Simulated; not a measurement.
**CuCH2+ (triplet): PBE, r2SCAN, PBE0, B3LYP, wB97M-V, B2PLYP, RPA-PBE over vertical gaps between states, def2-SVP**

Aim: run CuCH2+ (triplet) with these functionals over vertical gaps between states, and hold them against the top wave-function level at the same points.

Program: an electronic-structure code, Gaussian basis. Level of theory: def2-SVP, all electrons in the functionals, frozen cores in the correlation of double hybrids and RPA. These are calculated values, not measurements.

Plan: PBE, r2SCAN, PBE0, B3LYP, wB97M-V, B2PLYP, RPA-PBE, at charge 1, triplet; charge 1, singlet; charge 1, quintet.

6 further runs of the same task are left out: 2 for a known fault of the program, 4 set aside as unsound or not needed.

## Step 1: The system

The geometry is a PBE0/def2-TZVP stationary point (not a proven minimum).

4 atoms, charge 1, spin multiplicity 3.

Atoms are counted from 1 here; the program's logs count them from 0.

Bond lengths: Cu1–C2 1.886 Å, C2–H3 1.087 Å, C2–H4 1.087 Å. Angles: Cu1–C2–H3 113.5°, Cu1–C2–H4 113.5°, H3–C2–H4 132.9°.

As a file:

| atom | x (Å) | y (Å) | z (Å) |
| --- | --- | --- | --- |
| Cu1 | 0.0000 | 0.0000 | 0.3524 |
| C2 | 0.0000 | 0.0000 | -1.5339 |
| H3 | 0.0000 | -0.9963 | -1.9680 |
| H4 | 0.0000 | 0.9963 | -1.9680 |

No dispersion term is added; wB97M-V holds VV10 nonlocal correlation. B3LYP takes the VWN-RPA correlation.

The geometry shown and the zero of energy belong to the point charge 1, triplet. The yardstick, UCCSD(T), and other wave-function levels (R restricted, U unrestricted, valence and pair active spaces) come from earlier runs.

## Step 2: PBE, charge 1, triplet

The input, in.yaml:

```yaml
crystal:
  periodic: [false, false, false]
  atoms:
    - {symbol: Cu, position_ang: [0.000000, 0.000000, 0.352361]}
    - {symbol: C, position_ang: [0.000000, 0.000000, -1.533947]}
    - {symbol: H, position_ang: [0.000000, -0.996254, -1.968048]}
    - {symbol: H, position_ang: [0.000000, 0.996254, -1.968048]}
basis:
  gaussian: {orbitals: def2-SVP}
total_charge: 1
magnetization: {spin_polarized: true, initial_magnetization: 2}
hamiltonian: {xc: {name: PBE}}
output: {orbitals: {seedname: orbitals}}
```

Run with:

```bash
dft run in.yaml --threads 1 --pin off --events-out ev --progress --plain --max-ram 4096MiB --backend cpu
```

What it wrote:

```text
Functional definition: PBE
  name "PBE"
  cite "Perdew, Burke & Ernzerhof, Phys. Rev. Lett. 77, 3865 (1996) doi:10.1103/PhysRevLett.77.3865"
  parent pbe
  parameter kappa = 0.804
  parameter beta = 0.06672455060314922
  exchange = pbe_x(kappa = kappa, mu = beta*pi^2/3)
  correlation = pbe_c(beta = beta)
658 factors; their error is unknown
mean field evaluation 1: about -45664.8004 eV, gradient 7.3e1 eV
mean field evaluation 2: about -44914.6929 eV, gradient 1.7e2 eV
mean field evaluation 4: about -45629.1757 eV, gradient 9.4e1 eV
mean field evaluation 8: about -45683.5052 eV, gradient 1.6e-1 eV
mean field evaluation 16: about -45677.7253 eV, gradient 3.1e1 eV
mean field evaluation 32: about -45681.2904 eV, gradient 5.3e-1 eV
mean field -45683.50525934 eV, -1678.8378528887 hartree, gradient 1.2e-5 eV, S^2 2.006262; 7 other end points of the search recorded, 0 dependent functions left out
reference -45683.50535089 eV, -1678.8378562530 hartree; 19, 17 occupied and 36, 38 virtual orbitals, 658 factors
Total energy: -45683.50535089 eV, -1678.8378562530 hartree
```

Wall time 6 s (1 thread of AMD EPYC 7R13, shared host).

From the report: ⟨S²⟩ of the determinant 2.006 (pure triplet: 2.00).

## Step 3: PBE, charge 1, singlet

in.yaml: that of step 2 with these lines changed.

```diff
@@ -10,3 +10,3 @@
 total_charge: 1
-magnetization: {spin_polarized: true, initial_magnetization: 2}
+magnetization: {spin_polarized: true, initial_magnetization: 0}
 hamiltonian: {xc: {name: PBE}}
```

Same command.

What it wrote, shortened:

```text
Functional definition: PBE
  name "PBE"
  cite "Perdew, Burke & Ernzerhof, Phys. Rev. Lett. 77, 3865 (1996) doi:10.1103/PhysRevLett.77.3865"
  parent pbe
[...]
658 factors; their error is unknown
[...]
mean field -45684.29944623 eV, -1678.8670387187 hartree, gradient 1.3e-5 eV, S^2 0.000000; 12 other end points of the search recorded, 0 dependent functions left out
reference -45684.29953233 eV, -1678.8670418826 hartree; 18, 18 occupied and 37, 37 virtual orbitals, 658 factors
Total energy: -45684.29953233 eV, -1678.8670418826 hartree
```

Wall time 9 s (1 thread of AMD EPYC 7R13, shared host).

From the report: ⟨S²⟩ of the determinant 0.000 (pure singlet: 0.00).

From charge 1, triplet: -0.794 eV.

## Step 4: PBE, charge 1, quintet

in.yaml: that of step 3 with these lines changed.

```diff
@@ -10,3 +10,3 @@
 total_charge: 1
-magnetization: {spin_polarized: true, initial_magnetization: 0}
+magnetization: {spin_polarized: true, initial_magnetization: 4}
 hamiltonian: {xc: {name: PBE}}
```

The command is unchanged.

What it wrote, shortened:

```text
Functional definition: PBE
  name "PBE"
  cite "Perdew, Burke & Ernzerhof, Phys. Rev. Lett. 77, 3865 (1996) doi:10.1103/PhysRevLett.77.3865"
  parent pbe
[...]
658 factors; their error is unknown
[...]
mean field -45677.83361285 eV, -1678.6294237246 hartree, gradient 4.7e-6 eV, S^2 6.003961; 17 other end points of the search recorded, 0 dependent functions left out
reference -45677.83368412 eV, -1678.6294263438 hartree; 20, 16 occupied and 35, 39 virtual orbitals, 658 factors
Total energy: -45677.83368412 eV, -1678.6294263438 hartree
```

Run time: 23 s. Hardware: 1 thread of AMD EPYC 7R13, shared host.

From the report: ⟨S²⟩ of the determinant 6.004 (pure quintet: 6.00).

From charge 1, triplet: +5.672 eV.

## Step 5: r2SCAN, charge 1, triplet

in.yaml: that of step 4 with these lines changed.

```diff
@@ -10,4 +10,3 @@
 total_charge: 1
-magnetization: {spin_polarized: true, initial_magnetization: 4}
-hamiltonian: {xc: {name: PBE}}
-output: {orbitals: {seedname: orbitals}}
+magnetization: {spin_polarized: true, initial_magnetization: 2}
+hamiltonian: {xc: {name: r2SCAN}}
```

Launched as before.

What it wrote:

```text
Functional definition: r2SCAN
  name "r2SCAN"
  cite "Furness, Kaplan, Ning, Perdew & Sun, J. Phys. Chem. Lett. 11, 8208 (2020) doi:10.1021/acs.jpclett.0c02405"
  cite "Furness, Kaplan, Ning, Perdew & Sun, J. Phys. Chem. Lett. 11, 9248 (2020) doi:10.1021/acs.jpclett.0c03077"
  parent r2scan
  parameter k0 = 0.174
  parameter k1 = 0.065
  parameter a1 = 4.9479
  exchange = r2scan_x(k0 = k0, k1 = k1, a1 = a1)
  correlation = r2scan_c
658 factors; their error is unknown
mean field evaluation 1: about -45673.0898 eV, gradient 7.2e1 eV
mean field evaluation 2: about -44931.3701 eV, gradient 1.7e2 eV
mean field evaluation 4: about -45655.4787 eV, gradient 8.5e1 eV
mean field evaluation 8: about -45690.8989 eV, gradient 1.8e-1 eV
mean field -45690.89909155 eV, -1679.1095712109 hartree, gradient 1.6e-5 eV, S^2 2.010869; 0 other end points of the search recorded, 0 dependent functions left out
reference -45690.89913957 eV, -1679.1095729756 hartree; 19, 17 occupied and 36, 38 virtual orbitals, 658 factors
Total energy: -45690.89913957 eV, -1679.1095729756 hartree
```

Wall time 3 s (1 thread of AMD EPYC 7R13, shared host).

From the report: ⟨S²⟩ of the determinant 2.011 (pure triplet: 2.00).

## Step 6: r2SCAN, charge 1, singlet

in.yaml: that of step 5 with these lines changed.

```diff
@@ -10,3 +10,4 @@
 total_charge: 1
-magnetization: {spin_polarized: true, initial_magnetization: 2}
+magnetization: {spin_polarized: true, initial_magnetization: 0}
 hamiltonian: {xc: {name: r2SCAN}}
+output: {forces: true}
```

Launched as before.

What it wrote, shortened:

```text
Functional definition: r2SCAN
  name "r2SCAN"
  cite "Furness, Kaplan, Ning, Perdew & Sun, J. Phys. Chem. Lett. 11, 8208 (2020) doi:10.1021/acs.jpclett.0c02405"
  cite "Furness, Kaplan, Ning, Perdew & Sun, J. Phys. Chem. Lett. 11, 9248 (2020) doi:10.1021/acs.jpclett.0c03077"
  parent r2scan
[...]
658 factors; their error is unknown
[...]
mean field -45691.45321372 eV, -1679.1299348247 hartree, gradient 1.8e-6 eV, S^2 0.114571; 9 other end points of the search recorded, 0 dependent functions left out
[...]
reference -45691.45325886 eV, -1679.1299364836 hartree; 18, 18 occupied and 37, 37 virtual orbitals, 658 factors
Total energy: -45691.45325886 eV, -1679.1299364836 hartree
Atom 0 at     0.000000     0.000000     0.352361 Å, force    -0.000000    -0.000000    -0.598007 eV/Å
Atom 1 at     0.000000     0.000000    -1.533947 Å, force    -0.000000    -0.000000     2.890334 eV/Å
Atom 2 at     0.000000    -0.996254    -1.968048 Å, force     0.000000     0.010249    -1.146164 eV/Å
Atom 3 at     0.000000     0.996254    -1.968048 Å, force     0.000000    -0.010249    -1.146164 eV/Å
Dipole moment:    -0.000000    -0.000000    -0.089041 e Å
```

Run time: 18 s. Hardware: 1 thread of AMD EPYC 7R13, shared host.

From the report: ⟨S²⟩ of the determinant 0.115 (pure singlet: 0.00).

From charge 1, triplet: -0.554 eV.

## Step 7: r2SCAN, charge 1, quintet

in.yaml: that of step 6 with these lines changed.

```diff
@@ -10,4 +10,3 @@
 total_charge: 1
-magnetization: {spin_polarized: true, initial_magnetization: 0}
+magnetization: {spin_polarized: true, initial_magnetization: 4}
 hamiltonian: {xc: {name: r2SCAN}}
-output: {forces: true}
```

The command is unchanged.

What it wrote, shortened:

```text
Functional definition: r2SCAN
  name "r2SCAN"
  cite "Furness, Kaplan, Ning, Perdew & Sun, J. Phys. Chem. Lett. 11, 8208 (2020) doi:10.1021/acs.jpclett.0c02405"
  cite "Furness, Kaplan, Ning, Perdew & Sun, J. Phys. Chem. Lett. 11, 9248 (2020) doi:10.1021/acs.jpclett.0c03077"
  parent r2scan
[...]
658 factors; their error is unknown
[...]
mean field -45685.60893065 eV, -1678.9151613833 hartree, gradient 8.0e-6 eV, S^2 6.008784; 17 other end points of the search recorded, 0 dependent functions left out
reference -45685.60897540 eV, -1678.9151630279 hartree; 20, 16 occupied and 35, 39 virtual orbitals, 658 factors
Total energy: -45685.60897540 eV, -1678.9151630279 hartree
```

It took 51 s on 1 thread of AMD EPYC 7R13, shared host.

From the report: ⟨S²⟩ of the determinant 6.009 (pure quintet: 6.00).

From charge 1, triplet: +5.290 eV.

## Step 8: PBE0, charge 1, triplet

in.yaml: that of step 7 with these lines changed.

```diff
@@ -10,3 +10,4 @@
 total_charge: 1
-magnetization: {spin_polarized: true, initial_magnetization: 4}
-hamiltonian: {xc: {name: r2SCAN}}
+magnetization: {spin_polarized: true, initial_magnetization: 2}
+hamiltonian: {xc: {name: PBE0}}
+output: {orbitals: {seedname: orbitals}}
```

Same command.

What it wrote:

```text
Functional definition: PBE0
  name "PBE0"
  cite "Adamo & Barone, J. Chem. Phys. 110, 6158 (1999) doi:10.1063/1.478522"
  cite "Perdew, Burke & Ernzerhof, Phys. Rev. Lett. 77, 3865 (1996) doi:10.1103/PhysRevLett.77.3865"
  parent pbe
  parameter a = 0.25
  parameter kappa = 0.804
  parameter beta = 0.06672455060314922
  exchange = (1 - a)*pbe_x(kappa = kappa, mu = beta*pi^2/3) + a*exact_x
  correlation = pbe_c(beta = beta)
600 factors; integrals over basis functions are off by at most 9.4e-4 eV
mean field evaluation 1: about -45668.0155 eV, gradient 6.9e1 eV
mean field evaluation 2: about -45063.8207 eV, gradient 3.4e2 eV
mean field evaluation 4: about -45682.1309 eV, gradient 2.2e1 eV
mean field evaluation 8: about -45683.8254 eV, gradient 3.9e-1 eV
mean field evaluation 16: about -45683.9104 eV, gradient 6.2e-4 eV
mean field -45683.91040110 eV, -1678.8527415739 hartree, gradient 8.4e-5 eV, S^2 2.010827; 0 other end points of the search recorded, 0 dependent functions left out
reference -45683.91047047 eV, -1678.8527441229 hartree; 19, 17 occupied and 36, 38 virtual orbitals, 600 factors
Total energy: -45683.91047047 eV, -1678.8527441229 hartree
```

Run time: 1.7 s. Hardware: 1 thread of AMD EPYC 7R13, shared host.

From the report: ⟨S²⟩ of the determinant 2.011 (pure triplet: 2.00).

## Step 9: PBE0, charge 1, singlet

in.yaml: that of step 8 with these lines changed.

```diff
@@ -10,4 +10,4 @@
 total_charge: 1
-magnetization: {spin_polarized: true, initial_magnetization: 2}
+magnetization: {spin_polarized: true, initial_magnetization: 0}
 hamiltonian: {xc: {name: PBE0}}
-output: {orbitals: {seedname: orbitals}}
+output: {forces: true, orbitals: {seedname: orbitals}}
```

Launched as before.

What it wrote, shortened:

```text
Functional definition: PBE0
  name "PBE0"
  cite "Adamo & Barone, J. Chem. Phys. 110, 6158 (1999) doi:10.1063/1.478522"
  cite "Perdew, Burke & Ernzerhof, Phys. Rev. Lett. 77, 3865 (1996) doi:10.1103/PhysRevLett.77.3865"
  parent pbe
[...]
600 factors; integrals over basis functions are off by at most 9.4e-4 eV
[...]
mean field -45684.48043772 eV, -1678.8736900332 hartree, gradient 2.8e-6 eV, S^2 0.000000; 2 other end points of the search recorded, 0 dependent functions left out
[...]
reference -45684.48049065 eV, -1678.8736919784 hartree; 18, 18 occupied and 37, 37 virtual orbitals, 600 factors
Total energy: -45684.48049065 eV, -1678.8736919784 hartree
Atom 0 at     0.000000     0.000000     0.352361 Å, force    -0.000000    -0.000000    -0.231278 eV/Å
Atom 1 at     0.000000     0.000000    -1.533947 Å, force     0.000000     0.000000     2.748658 eV/Å
Atom 2 at     0.000000    -0.996254    -1.968048 Å, force    -0.000000     0.046716    -1.258690 eV/Å
Atom 3 at     0.000000     0.996254    -1.968048 Å, force    -0.000000    -0.046716    -1.258690 eV/Å
Dipole moment:     0.000000    -0.000000    -0.153559 e Å
```

Run time: 4.2 s. Hardware: 1 thread of AMD EPYC 7R13, shared host.

From the report: ⟨S²⟩ of the determinant 0.000 (pure singlet: 0.00).

From charge 1, triplet: -0.570 eV.

## Step 10: PBE0, charge 1, quintet

in.yaml: that of step 9 with these lines changed.

```diff
@@ -10,4 +10,4 @@
 total_charge: 1
-magnetization: {spin_polarized: true, initial_magnetization: 0}
+magnetization: {spin_polarized: true, initial_magnetization: 4}
 hamiltonian: {xc: {name: PBE0}}
-output: {forces: true, orbitals: {seedname: orbitals}}
+output: {orbitals: {seedname: orbitals}}
```

The command is unchanged.

What it wrote, shortened:

```text
Functional definition: PBE0
  name "PBE0"
  cite "Adamo & Barone, J. Chem. Phys. 110, 6158 (1999) doi:10.1063/1.478522"
  cite "Perdew, Burke & Ernzerhof, Phys. Rev. Lett. 77, 3865 (1996) doi:10.1103/PhysRevLett.77.3865"
  parent pbe
[...]
600 factors; integrals over basis functions are off by at most 9.4e-4 eV
[...]
mean field -45678.63111127 eV, -1678.6587312509 hartree, gradient 3.9e-6 eV, S^2 6.006017; 6 other end points of the search recorded, 0 dependent functions left out
reference -45678.63116837 eV, -1678.6587333492 hartree; 20, 16 occupied and 35, 39 virtual orbitals, 600 factors
Total energy: -45678.63116837 eV, -1678.6587333492 hartree
```

Wall time 9.5 s (1 thread of AMD EPYC 7R13, shared host).

From the report: ⟨S²⟩ of the determinant 6.006 (pure quintet: 6.00).

From charge 1, triplet: +5.279 eV.

## Step 11: B3LYP, charge 1, triplet

in.yaml: that of step 10 with these lines changed.

```diff
@@ -10,4 +10,3 @@
 total_charge: 1
-magnetization: {spin_polarized: true, initial_magnetization: 4}
-hamiltonian: {xc: {name: PBE0}}
-output: {orbitals: {seedname: orbitals}}
+magnetization: {spin_polarized: true, initial_magnetization: 2}
+hamiltonian: {xc: {name: B3LYP}}
```

Launched as before.

What it wrote, shortened:

```text
Functional definition: B3LYP
  name "B3LYP"
  cite "Stephens, Devlin, Chabalowski & Frisch, J. Phys. Chem. 98, 11623 (1994) doi:10.1021/j100096a001"
  cite "Becke, Phys. Rev. A 38, 3098 (1988) doi:10.1103/PhysRevA.38.3098"
  cite "Lee, Yang & Parr, Phys. Rev. B 37, 785 (1988) doi:10.1103/PhysRevB.37.785"
  cite "Vosko, Wilk & Nusair, Can. J. Phys. 58, 1200 (1980) doi:10.1139/p80-159"
[...]
600 factors; integrals over basis functions are off by at most 9.4e-4 eV
[...]
mean field -45693.13268171 eV, -1679.1916541350 hartree, gradient 6.3e-5 eV, S^2 2.009093; 0 other end points of the search recorded, 0 dependent functions left out
reference -45693.13300347 eV, -1679.1916659596 hartree; 19, 17 occupied and 36, 38 virtual orbitals, 600 factors
Total energy: -45693.13300347 eV, -1679.1916659596 hartree
```

Run time: 2.2 s. Hardware: 1 thread of AMD EPYC 7R13, shared host.

From the report: ⟨S²⟩ of the determinant 2.009 (pure triplet: 2.00).

## Step 12: B3LYP, charge 1, singlet

in.yaml: that of step 11 with these lines changed.

```diff
@@ -10,3 +10,3 @@
 total_charge: 1
-magnetization: {spin_polarized: true, initial_magnetization: 2}
+magnetization: {spin_polarized: true, initial_magnetization: 0}
 hamiltonian: {xc: {name: B3LYP}}
```

Same command.

What it wrote, shortened:

```text
Functional definition: B3LYP
  name "B3LYP"
  cite "Stephens, Devlin, Chabalowski & Frisch, J. Phys. Chem. 98, 11623 (1994) doi:10.1021/j100096a001"
  cite "Becke, Phys. Rev. A 38, 3098 (1988) doi:10.1103/PhysRevA.38.3098"
  cite "Lee, Yang & Parr, Phys. Rev. B 37, 785 (1988) doi:10.1103/PhysRevB.37.785"
  cite "Vosko, Wilk & Nusair, Can. J. Phys. 58, 1200 (1980) doi:10.1139/p80-159"
[...]
600 factors; integrals over basis functions are off by at most 9.4e-4 eV
[...]
mean field -45693.91551178 eV, -1679.2204226094 hartree, gradient 6.1e-6 eV, S^2 0.000000; 2 other end points of the search recorded, 0 dependent functions left out
reference -45693.91578072 eV, -1679.2204324928 hartree; 18, 18 occupied and 37, 37 virtual orbitals, 600 factors
Total energy: -45693.91578072 eV, -1679.2204324928 hartree
```

It took 4 s on 1 thread of AMD EPYC 7R13, shared host.

From the report: ⟨S²⟩ of the determinant 0.000 (pure singlet: 0.00).

From charge 1, triplet: -0.783 eV.

## Step 13: B3LYP, charge 1, quintet

in.yaml: that of step 12 with these lines changed.

```diff
@@ -10,3 +10,3 @@
 total_charge: 1
-magnetization: {spin_polarized: true, initial_magnetization: 0}
+magnetization: {spin_polarized: true, initial_magnetization: 4}
 hamiltonian: {xc: {name: B3LYP}}
```

Launched as before.

What it wrote, shortened:

```text
Functional definition: B3LYP
  name "B3LYP"
  cite "Stephens, Devlin, Chabalowski & Frisch, J. Phys. Chem. 98, 11623 (1994) doi:10.1021/j100096a001"
  cite "Becke, Phys. Rev. A 38, 3098 (1988) doi:10.1103/PhysRevA.38.3098"
  cite "Lee, Yang & Parr, Phys. Rev. B 37, 785 (1988) doi:10.1103/PhysRevB.37.785"
  cite "Vosko, Wilk & Nusair, Can. J. Phys. 58, 1200 (1980) doi:10.1139/p80-159"
[...]
600 factors; integrals over basis functions are off by at most 9.4e-4 eV
[...]
mean field -45687.69936723 eV, -1678.9919835109 hartree, gradient 2.3e-6 eV, S^2 6.004806; 6 other end points of the search recorded, 0 dependent functions left out
reference -45687.69961125 eV, -1678.9919924782 hartree; 20, 16 occupied and 35, 39 virtual orbitals, 600 factors
Total energy: -45687.69961125 eV, -1678.9919924782 hartree
```

It took 10 s on 1 thread of AMD EPYC 7R13, shared host.

From the report: ⟨S²⟩ of the determinant 6.005 (pure quintet: 6.00).

From charge 1, triplet: +5.433 eV.

## Step 14: wB97M-V, charge 1, triplet

in.yaml: that of step 13 with these lines changed.

```diff
@@ -10,3 +10,4 @@
 total_charge: 1
-magnetization: {spin_polarized: true, initial_magnetization: 4}
-hamiltonian: {xc: {name: B3LYP}}
+magnetization: {spin_polarized: true, initial_magnetization: 2}
+hamiltonian: {xc: {name: wB97M-V}}
+output: {orbitals: {seedname: orbitals}}
```

The command is unchanged.

What it wrote, shortened:

```text
Functional definition: wB97M-V
  name "wB97M-V"
  cite "Mardirossian & Head-Gordon, J. Chem. Phys. 144, 214110 (2016) doi:10.1063/1.4952647"
  cite "Becke, J. Chem. Phys. 107, 8554 (1997) doi:10.1063/1.475007"
  cite "Vydrov & Van Voorhis, J. Chem. Phys. 133, 244103 (2010) doi:10.1063/1.3521275"
  # Of w^i u^j: cxij and so on, Table III.
[...]
  gx(w, u) = 1 - cx + cx01*u + cx10*w
  gss(w, u) = css00 + css04*u^4 + css10*w + css20*w^2 + css43*w^4*u^3
  gos(w, u) = cos00 + cos10*w + (cos20 + cos21*u)*w^2 + (cos60 + cos61*u)*w^6
[...]
      + integral(e_c_pw_mod_opposite_spin*gos(b97_w_opposite, b97_u_opposite)) + vv10(b, c)
600 factors; integrals over basis functions are off by at most 9.4e-4 eV
124 factors; integrals over basis functions are off by at most 1.1e-4 eV
[...]
mean field -45688.68036173 eV, -1679.0280343939 hartree, gradient 3.9e-5 eV, S^2 2.011463; 0 other end points of the search recorded, 0 dependent functions left out
reference -45688.68045767 eV, -1679.0280379196 hartree; 19, 17 occupied and 36, 38 virtual orbitals, 600 factors
Total energy: -45688.68045767 eV, -1679.0280379196 hartree
```

Wall time 7.5 s (1 thread of AMD EPYC 7R13, shared host); peak memory 0.28 GiB.

From the report: ⟨S²⟩ of the determinant 2.011 (pure triplet: 2.00).

## Step 15: wB97M-V, charge 1, singlet

in.yaml: that of step 14 with these lines changed.

```diff
@@ -10,4 +10,4 @@
 total_charge: 1
-magnetization: {spin_polarized: true, initial_magnetization: 2}
+magnetization: {spin_polarized: true, initial_magnetization: 0}
 hamiltonian: {xc: {name: wB97M-V}}
-output: {orbitals: {seedname: orbitals}}
+output: {forces: true, orbitals: {seedname: orbitals}}
```

Launched as before.

What it wrote, shortened:

```text
Functional definition: wB97M-V
  name "wB97M-V"
  cite "Mardirossian & Head-Gordon, J. Chem. Phys. 144, 214110 (2016) doi:10.1063/1.4952647"
  cite "Becke, J. Chem. Phys. 107, 8554 (1997) doi:10.1063/1.475007"
  cite "Vydrov & Van Voorhis, J. Chem. Phys. 133, 244103 (2010) doi:10.1063/1.3521275"
  # Of w^i u^j: cxij and so on, Table III.
[...]
  gx(w, u) = 1 - cx + cx01*u + cx10*w
  gss(w, u) = css00 + css04*u^4 + css10*w + css20*w^2 + css43*w^4*u^3
  gos(w, u) = cos00 + cos10*w + (cos20 + cos21*u)*w^2 + (cos60 + cos61*u)*w^6
[...]
      + integral(e_c_pw_mod_opposite_spin*gos(b97_w_opposite, b97_u_opposite)) + vv10(b, c)
600 factors; integrals over basis functions are off by at most 9.4e-4 eV
124 factors; integrals over basis functions are off by at most 1.1e-4 eV
[...]
mean field -45689.51486603 eV, -1679.0587018612 hartree, gradient 1.1e-5 eV, S^2 0.000000; 1 other end points of the search recorded, 0 dependent functions left out
[...]
reference -45689.51492752 eV, -1679.0587041208 hartree; 18, 18 occupied and 37, 37 virtual orbitals, 600 factors
Total energy: -45689.51492752 eV, -1679.0587041208 hartree
Atom 0 at     0.000000     0.000000     0.352361 Å, force     0.000000     0.000000    -0.137556 eV/Å
Atom 1 at     0.000000     0.000000    -1.533947 Å, force    -0.000000    -0.000000     2.655612 eV/Å
Atom 2 at     0.000000    -0.996254    -1.968048 Å, force    -0.000000     0.115789    -1.259028 eV/Å
Atom 3 at     0.000000     0.996254    -1.968048 Å, force     0.000000    -0.115789    -1.259028 eV/Å
Dipole moment:     0.000000    -0.000000    -0.162043 e Å
```

It took 8 s on 1 thread of AMD EPYC 7R13, shared host; peak memory 0.28 GiB.

From the report: ⟨S²⟩ of the determinant 0.000 (pure singlet: 0.00).

From charge 1, triplet: -0.834 eV.

[end of part 1 of 2]
